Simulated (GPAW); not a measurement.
# MgO2 (Pa-3) in GPAW: further runs, part 3 of 3

GPAW 26.7.0.

**6. Relaxation of cell and atoms, PBEsol+D4**

The input, run.py:

```python
from ase import Atoms
from ase.calculators.mixing import SumCalculator
from ase.filters import FrechetCellFilter
from ase.io import write
from ase.optimize import BFGS
from dftd4.ase import DFTD4
from gpaw import GPAW, PW, setup_paths

setup_paths.insert(0, '.')

atoms = Atoms(['Mg', 'Mg', 'Mg', 'Mg', 'O', 'O', 'O', 'O', 'O', 'O', 'O', 'O'],
              cell=[[4.82861247, 0.0, 0.0],
                    [0.0, 4.82861247, 0.0],
                    [0.0, 0.0, 4.82861247]],
              scaled_positions=[[0.0, 0.0, 0.0],
                                [0.5, 0.0, 0.5],
                                [0.5, 0.5, 0.0],
                                [0.0, 0.5, 0.5],
                                [0.58942444, 0.91057556, 0.08942444],
                                [0.91057556, 0.08942444, 0.58942444],
                                [0.08942444, 0.58942444, 0.91057556],
                                [0.41057556, 0.41057556, 0.41057556],
                                [0.58942444, 0.58942444, 0.58942444],
                                [0.91057556, 0.41057556, 0.08942444],
                                [0.08942444, 0.91057556, 0.41057556],
                                [0.41057556, 0.08942444, 0.91057556]],
              pbc=True)

calc = GPAW(mode=PW(800),
            xc='PBEsol',
            kpts={'size': (4, 4, 4), 'gamma': True},
            occupations={'name': 'fermi-dirac', 'width': 0.05},
            nbands=71,
            convergence={'density': 1e-05, 'forces': 0.0001},
            maxiter=150,
            txt='gpaw.txt')
atoms.calc = SumCalculator([calc, DFTD4(method='pbesol')])
opt = BFGS(FrechetCellFilter(atoms), trajectory='relax.traj', logfile='-')
done = opt.run(fmax=0.02, steps=60)
calc.write('gs.gpw')
write('result.traj', atoms)
print('Converged:', done)
print('Cell:', atoms.cell.cellpar().round(4))
print('Volume:', round(atoms.get_volume(), 4))
print(atoms.get_scaled_positions().round(5))
```

Potentials or basis: PAW data sets generated in the run's folder for this functional, pw.

On the command line:

```
> gpaw-setup -f PBEsol Mg O
> OMP_NUM_THREADS=1 python run.py
```

gpaw.txt:

```text
__  _  _
 | _ |_)|_||  |
 |__||  | ||/\| - 26.7.0

Input parameters:
  mode=PW(ecut=800.0),
  convergence={'density': 1e-05, 'forces': 0.0001},
  kpts=MonkhorstPack(size=(4, 4, 4), gamma=True),
  maxiter=150,
  nbands=71,
  occupations=Occupations(name='fermi-dirac', width=0.05),
  xc=XC(name='PBEsol')

Diagonalizing LCAO Hamiltonian
Converting LCAO to pw mode
    .-----------.
   /|           |
  / O           |
 *  | O         |
 | MgO    O     |
 |  |  O    O   |
 |  .--Mg--O----.
 | /     Mg  O /
 |/           /
 Mg----------*

Atoms  # Å, Bohr magnetons
|    | symbol |        x |        y |        z |    initial magnetic moments |
|----|--------|----------|----------|----------|-----------------------------|
|  0 |     Mg | 0.000000 | 0.000000 | 0.000000 | ( 0.0000,  0.0000,  0.0000) |
|  1 |     Mg | 2.414306 | 0.000000 | 2.414306 | ( 0.0000,  0.0000,  0.0000) |
|  2 |     Mg | 2.414306 | 2.414306 | 0.000000 | ( 0.0000,  0.0000,  0.0000) |
|  3 |     Mg | 0.000000 | 2.414306 | 2.414306 | ( 0.0000,  0.0000,  0.0000) |
|  4 |      O | 2.846102 | 4.396817 | 0.431796 | ( 0.0000,  0.0000,  0.0000) |
|  5 |      O | 4.396817 | 0.431796 | 2.846102 | ( 0.0000,  0.0000,  0.0000) |
|  6 |      O | 0.431796 | 2.846102 | 4.396817 | ( 0.0000,  0.0000,  0.0000) |
|  7 |      O | 1.982510 | 1.982510 | 1.982510 | ( 0.0000,  0.0000,  0.0000) |
|  8 |      O | 2.846102 | 2.846102 | 2.846102 | ( 0.0000,  0.0000,  0.0000) |
|  9 |      O | 4.396817 | 1.982510 | 0.431796 | ( 0.0000,  0.0000,  0.0000) |
| 10 |      O | 0.431796 | 4.396817 | 1.982510 | ( 0.0000,  0.0000,  0.0000) |
| 11 |      O | 1.982510 | 0.431796 | 4.396817 | ( 0.0000,  0.0000,  0.0000) |

Unit cell  # Å
| periodic |        x |        y |        z |  lengths |    angles |
|----------|----------|----------|----------|----------|-----------|
|      yes | 4.828612 | 0.000000 | 0.000000 | 4.828612 | 90.000000 |
|      yes | 0.000000 | 4.828612 | 0.000000 | 4.828612 | 90.000000 |
|      yes | 0.000000 | 0.000000 | 4.828612 | 4.828612 | 90.000000 |

Number of symmetries: 6
Symmetry operations  # r_c * U_cc + t_c -> r_c
|   | kind |            matrix            |
|---|------|------------------------------|
| 0 |  E   |  1, 0, 0,  0, 1, 0,  0, 0, 1 |
| 1 |  C3  |  0, 1, 0,  0, 0, 1,  1, 0, 0 |
| 2 |  C3  |  0, 0, 1,  1, 0, 0,  0, 1, 0 |
| 3 |  S6  |  0, 0,-1, -1, 0, 0,  0,-1, 0 |
| 4 |  S6  |  0,-1, 0,  0, 0,-1, -1, 0, 0 |
| 5 |  i   | -1, 0, 0,  0,-1, 0,  0, 0,-1 |
[... 133 lines left out ...]
SCF iterations
|iter     | |      energy | eigst |  dens |force |
|---------|-|-------------|-------|-------|------|
|iter:   1| |  -76.079101 | +0.45 |       |      |
|iter:   2| |  -75.361957 | -1.17 | -1.00 |      |
|iter:   3| |  -71.893482 | -0.94 | -1.04 |      |
|iter:   4| |  -71.764337 | -2.06 | -1.58 |      |
|iter:   5| |  -71.765533 | -3.25 | -2.26 |      |
|iter:   6| |  -71.765879c| -5.05 | -2.91 |      |
|iter:   7| |  -71.765894c| -6.07 | -3.51 |      |
|iter:   8| |  -71.765892c| -6.70 | -4.07 |      |
|iter:   9| |  -71.765893c| -7.65c| -4.75 |      |
|iter:  10| |  -71.765893c| -8.08c| -5.15c|      |
|iter:  11| |  -71.765893c| -8.75c| -6.14c|-3.79 |
|iter:  12| |  -71.765893c| -9.27c| -6.77c|-4.47c|

Converged in 12 steps
Energy contributions relative to reference atoms: (reference = -38022.476817)
[... 55 lines left out ...]
|        x |        y |        z |
|----------|----------|----------|
| -0.00000 |  0.00000 |  0.00000 |  # Mg   0
|  0.00000 |  0.00000 |  0.00000 |  # Mg   1
|  0.00000 |  0.00000 |  0.00000 |  # Mg   2
| -0.00000 | -0.00000 | -0.00000 |  # Mg   3
| -0.21455 |  0.21455 | -0.21455 |  # O    4
|  0.21455 | -0.21455 | -0.21455 |  # O    5
| -0.21455 | -0.21455 |  0.21455 |  # O    6
|  0.21455 |  0.21455 |  0.21455 |  # O    7
| -0.21455 | -0.21455 | -0.21455 |  # O    8
|  0.21455 |  0.21455 | -0.21455 |  # O    9
| -0.21455 |  0.21455 |  0.21455 |  # O   10
|  0.21455 | -0.21455 |  0.21455 |  # O   11

Interpolating wave functions to new cell

          O

           OO   O
         Mg
             O   OO
             Mg
               Mg  O
       Mg

Atoms  # Å, Bohr magnetons
|    | symbol |        x |        y |        z |    initial magnetic moments |
|----|--------|----------|----------|----------|-----------------------------|
|  0 |     Mg | 0.000000 | 0.000000 | 0.000000 | ( 0.0000,  0.0000,  0.0000) |
|  1 |     Mg | 2.414225 | 0.000000 | 2.414225 | ( 0.0000,  0.0000,  0.0000) |
|  2 |     Mg | 2.414225 | 2.414225 | 0.000000 | ( 0.0000,  0.0000,  0.0000) |
|  3 |     Mg | 0.000000 | 2.414225 | 2.414225 | ( 0.0000,  0.0000,  0.0000) |
|  4 |      O | 2.843071 | 4.399604 | 0.428846 | ( 0.0000,  0.0000,  0.0000) |
|  5 |      O | 4.399604 | 0.428846 | 2.843071 | ( 0.0000,  0.0000,  0.0000) |
|  6 |      O | 0.428846 | 2.843071 | 4.399604 | ( 0.0000,  0.0000,  0.0000) |
|  7 |      O | 1.985379 | 1.985379 | 1.985379 | ( 0.0000,  0.0000,  0.0000) |
|  8 |      O | 2.843071 | 2.843071 | 2.843071 | ( 0.0000,  0.0000,  0.0000) |
|  9 |      O | 4.399604 | 1.985379 | 0.428846 | ( 0.0000,  0.0000,  0.0000) |
| 10 |      O | 0.428846 | 4.399604 | 1.985379 | ( 0.0000,  0.0000,  0.0000) |
| 11 |      O | 1.985379 | 0.428846 | 4.399604 | ( 0.0000,  0.0000,  0.0000) |

Unit cell  # Å
| periodic |        x |        y |        z |  lengths |    angles |
|----------|----------|----------|----------|----------|-----------|
|      yes | 4.828450 | 0.000000 | 0.000000 | 4.828450 | 90.000000 |
|      yes | 0.000000 | 4.828450 | 0.000000 | 4.828450 | 90.000000 |
|      yes | 0.000000 | 0.000000 | 4.828450 | 4.828450 | 90.000000 |

Number of symmetries: 6
Symmetry operations  # r_c * U_cc + t_c -> r_c
|   | kind |            matrix            |
|---|------|------------------------------|
| 0 |  E   |  1, 0, 0,  0, 1, 0,  0, 0, 1 |
| 1 |  C3  |  0, 1, 0,  0, 0, 1,  1, 0, 0 |
| 2 |  C3  |  0, 0, 1,  1, 0, 0,  0, 1, 0 |
| 3 |  S6  |  0, 0,-1, -1, 0, 0,  0,-1, 0 |
| 4 |  S6  |  0,-1, 0,  0, 0,-1, -1, 0, 0 |
| 5 |  i   | -1, 0, 0,  0,-1, 0,  0, 0,-1 |
[... 133 lines left out ...]
SCF iterations
|iter     | |      energy | eigst |  dens |force |
|---------|-|-------------|-------|-------|------|
|iter:   1| |  -71.896531 | -1.21 |       |      |
|iter:   2| |  -71.876264 | -3.02 | -2.00 |      |
|iter:   3| |  -71.778120 | -2.44 | -2.04 |      |
|iter:   4| |  -71.776241 | -3.89 | -2.72 |      |
|iter:   5| |  -71.776192c| -5.20 | -3.25 |      |
|iter:   6| |  -71.776198c| -6.53 | -3.59 |      |
|iter:   7| |  -71.776198c| -7.57c| -4.82 |      |
|iter:   8| |  -71.776198c| -8.16c| -5.19c|      |
|iter:   9| |  -71.776198c| -8.66c| -5.72c|-3.33 |
|iter:  10| |  -71.776198c| -9.20c| -6.43c|-4.38c|

Converged in 10 steps
Energy contributions relative to reference atoms: (reference = -38022.476817)
[... 55 lines left out ...]
|        x |        y |        z |
|----------|----------|----------|
| -0.00000 |  0.00000 |  0.00000 |  # Mg   0
|  0.00000 |  0.00000 |  0.00000 |  # Mg   1
|  0.00000 |  0.00000 | -0.00000 |  # Mg   2
| -0.00000 |  0.00000 |  0.00000 |  # Mg   3
| -0.07890 |  0.07890 | -0.07890 |  # O    4
|  0.07890 | -0.07890 | -0.07890 |  # O    5
| -0.07890 | -0.07890 |  0.07890 |  # O    6
|  0.07891 |  0.07891 |  0.07891 |  # O    7
| -0.07891 | -0.07891 | -0.07891 |  # O    8
|  0.07890 |  0.07890 | -0.07890 |  # O    9
| -0.07890 |  0.07890 |  0.07890 |  # O   10
|  0.07890 | -0.07890 |  0.07890 |  # O   11

Interpolating wave functions to new cell

          O

           OO   O
         Mg
             O   OO
             Mg
               Mg  O
       Mg

Atoms  # Å, Bohr magnetons
|    | symbol |         x |         y |         z |    initial magnetic moments |
|----|--------|-----------|-----------|-----------|-----------------------------|
|  0 |     Mg |  0.000000 |  0.000000 | -0.000000 | ( 0.0000,  0.0000,  0.0000) |
|  1 |     Mg |  2.414206 | -0.000000 |  2.414206 | ( 0.0000,  0.0000,  0.0000) |
|  2 |     Mg |  2.414206 |  2.414206 | -0.000000 | ( 0.0000,  0.0000,  0.0000) |
|  3 |     Mg | -0.000000 |  2.414206 |  2.414206 | ( 0.0000,  0.0000,  0.0000) |
|  4 |      O |  2.841531 |  4.401085 |  0.427326 | ( 0.0000,  0.0000,  0.0000) |
|  5 |      O |  4.401085 |  0.427326 |  2.841531 | ( 0.0000,  0.0000,  0.0000) |
|  6 |      O |  0.427326 |  2.841531 |  4.401085 | ( 0.0000,  0.0000,  0.0000) |
|  7 |      O |  1.986880 |  1.986880 |  1.986880 | ( 0.0000,  0.0000,  0.0000) |
|  8 |      O |  2.841531 |  2.841531 |  2.841531 | ( 0.0000,  0.0000,  0.0000) |
|  9 |      O |  4.401085 |  1.986880 |  0.427326 | ( 0.0000,  0.0000,  0.0000) |
| 10 |      O |  0.427326 |  4.401085 |  1.986880 | ( 0.0000,  0.0000,  0.0000) |
| 11 |      O |  1.986880 |  0.427326 |  4.401085 | ( 0.0000,  0.0000,  0.0000) |

Unit cell  # Å
| periodic |         x |         y |         z |  lengths |    angles |
|----------|-----------|-----------|-----------|----------|-----------|
|      yes |  4.828411 | -0.000000 | -0.000000 | 4.828411 | 90.000000 |
|      yes | -0.000000 |  4.828411 | -0.000000 | 4.828411 | 90.000000 |
|      yes | -0.000000 | -0.000000 |  4.828411 | 4.828411 | 90.000000 |

Number of symmetries: 6
Symmetry operations  # r_c * U_cc + t_c -> r_c
|   | kind |            matrix            |
|---|------|------------------------------|
| 0 |  E   |  1, 0, 0,  0, 1, 0,  0, 0, 1 |
| 1 |  C3  |  0, 1, 0,  0, 0, 1,  1, 0, 0 |
| 2 |  C3  |  0, 0, 1,  1, 0, 0,  0, 1, 0 |
| 3 |  S6  |  0, 0,-1, -1, 0, 0,  0,-1, 0 |
| 4 |  S6  |  0,-1, 0,  0, 0,-1, -1, 0, 0 |
| 5 |  i   | -1, 0, 0,  0,-1, 0,  0, 0,-1 |
[... 204 lines left out ...]
|        x |        y |        z |
|----------|----------|----------|
|  0.00000 |  0.00000 |  0.00000 |  # Mg   0
| -0.00000 | -0.00000 |  0.00000 |  # Mg   1
|  0.00000 |  0.00000 | -0.00000 |  # Mg   2
|  0.00000 |  0.00000 |  0.00000 |  # Mg   3
| -0.00559 |  0.00592 | -0.00564 |  # O    4
|  0.00592 | -0.00564 | -0.00559 |  # O    5
| -0.00564 | -0.00559 |  0.00592 |  # O    6
|  0.00601 |  0.00601 |  0.00601 |  # O    7
| -0.00601 | -0.00601 | -0.00601 |  # O    8
|  0.00564 |  0.00559 | -0.00592 |  # O    9
| -0.00592 |  0.00564 |  0.00559 |  # O   10
|  0.00559 | -0.00592 |  0.00564 |  # O   11

# Writing to gs.gpw (mode='')
```

Run time: 5.6 min. Hardware: 1 thread of Arm Neoverse V1, shared host; peak memory 0.45 GiB.

Results:

* Free energy: -72.7229 eV
* Relaxed volume: 9.38 Å³/atom
* Relaxed cell: a = 4.828 Å, b = 4.828 Å, c = 4.828 Å, α = 90.00°, β = 90.00°, γ = 90.00°
* Space group after relaxing (to 0.05 Å): Pa-3 (No. 205)
* Energy gained by relaxing: 0.9 meV/atom
* Ionic steps: 3
* Pressure after relaxing: 0.1 GPa
* Largest force after relaxing: 0.005 eV/Å
* Band gap on the k mesh: 4.00 eV, indirect (least direct gap 4.21 eV)
* Dispersion energy per atom: -0.079 eV

Forces on the atoms (eV/Å):
```
Mg   0.000  0.000  0.000
Mg   0.000  0.000  0.000
Mg   0.000  0.000  0.000
Mg   0.000  0.000  0.000
O    0.003 -0.003  0.003
O   -0.003  0.003  0.003
O    0.003  0.003 -0.003
O   -0.003 -0.003 -0.003
O    0.003  0.003  0.003
O   -0.003 -0.003  0.003
O    0.003 -0.003 -0.003
O   -0.003  0.003 -0.003
```

The path:
| step | energy change (eV) | largest force (eV/Å) | pressure (GPa) | volume (Å³) |
| --- | --- | --- | --- | --- |
| 1 | 0.0000 | 0.3559 | -0.48 | 112.58 |
| 2 | -0.0098 | 0.1213 | -0.08 | 112.57 |
| 3 | -0.0102 | 0.0053 | 0.14 | 112.57 |

Final structure:
```
Mg O
1.0
     4.82841    0.00000    0.00000
     0.00000    4.82841    0.00000
     0.00000    0.00000    4.82841
Mg O
4 8
Cartesian
  0.0000 0.0000 0.0000
  2.4142 0.0000 2.4142
  2.4142 2.4142 0.0000
  0.0000 2.4142 2.4142
  2.8415 4.4011 0.4273
  4.4011 0.4273 2.8415
  0.4273 2.8415 4.4011
  1.9869 1.9869 1.9869
  2.8415 2.8415 2.8415
  4.4011 1.9869 0.4273
  0.4273 4.4011 1.9869
  1.9869 0.4273 4.4011
```

Levels at points of the mesh, in eV from the valence-band top:
```
           k point  band 40  band 41  band 42  band 43  band 44  band 45  band 46  band 47  band 48  band 49
(0.00, 0.00, 0.00)    -0.50    -0.50    -0.50     0.00     0.00     4.71     4.71     4.71     4.71     6.35
(0.50, 0.00, 0.00)    -0.88    -0.73    -0.73    -0.13    -0.13     4.08     4.08     4.56     4.56     8.70
(0.50, 0.50, 0.00)    -0.69    -0.50    -0.50    -0.50    -0.50     4.31     4.31     4.31     4.31     9.42
(0.50, 0.50, 0.50)    -0.75    -0.57    -0.57    -0.57    -0.57     4.64     4.64     4.64     4.64     9.23
```

Caveat: the real-space grid changes only in steps as the cell moves. A k mesh can miss the band edges.

**7. Summary**

| level | gap on the mesh (eV) | pressure (GPa) | relaxed volume (Å³/atom) | largest force (eV/Å) |
| --- | --- | --- | --- | --- |
| PBEsol | 3.97 | 0.0 | 9.48 | - |
| PBEsol+D3 | 4.00 | 0.1 | 9.38 | 0.01 |
| PBEsol+D3(BJ) | 4.04 | 0.0 | 9.30 | 0.01 |
| PBEsol+D3(BJ)+ATM | 4.02 | -0.1 | 9.33 | 0.02 |
| PBEsol+D4 | 4.00 | 0.1 | 9.38 | 0.01 |

Alike in all rows: task relaxation of cell and atoms; potentials or basis PAW data sets generated in the run's folder for this functional, pw; no spin polarisation; cell relaxed; k mesh 4 × 4 × 4; cutoff (eV) 800; smearing fermi-dirac 0.05 eV.

Caveats: the real-space grid changes only in steps as the cell moves.

Total energies depend on the potentials used, so only differences within one code and one set of settings carry meaning.
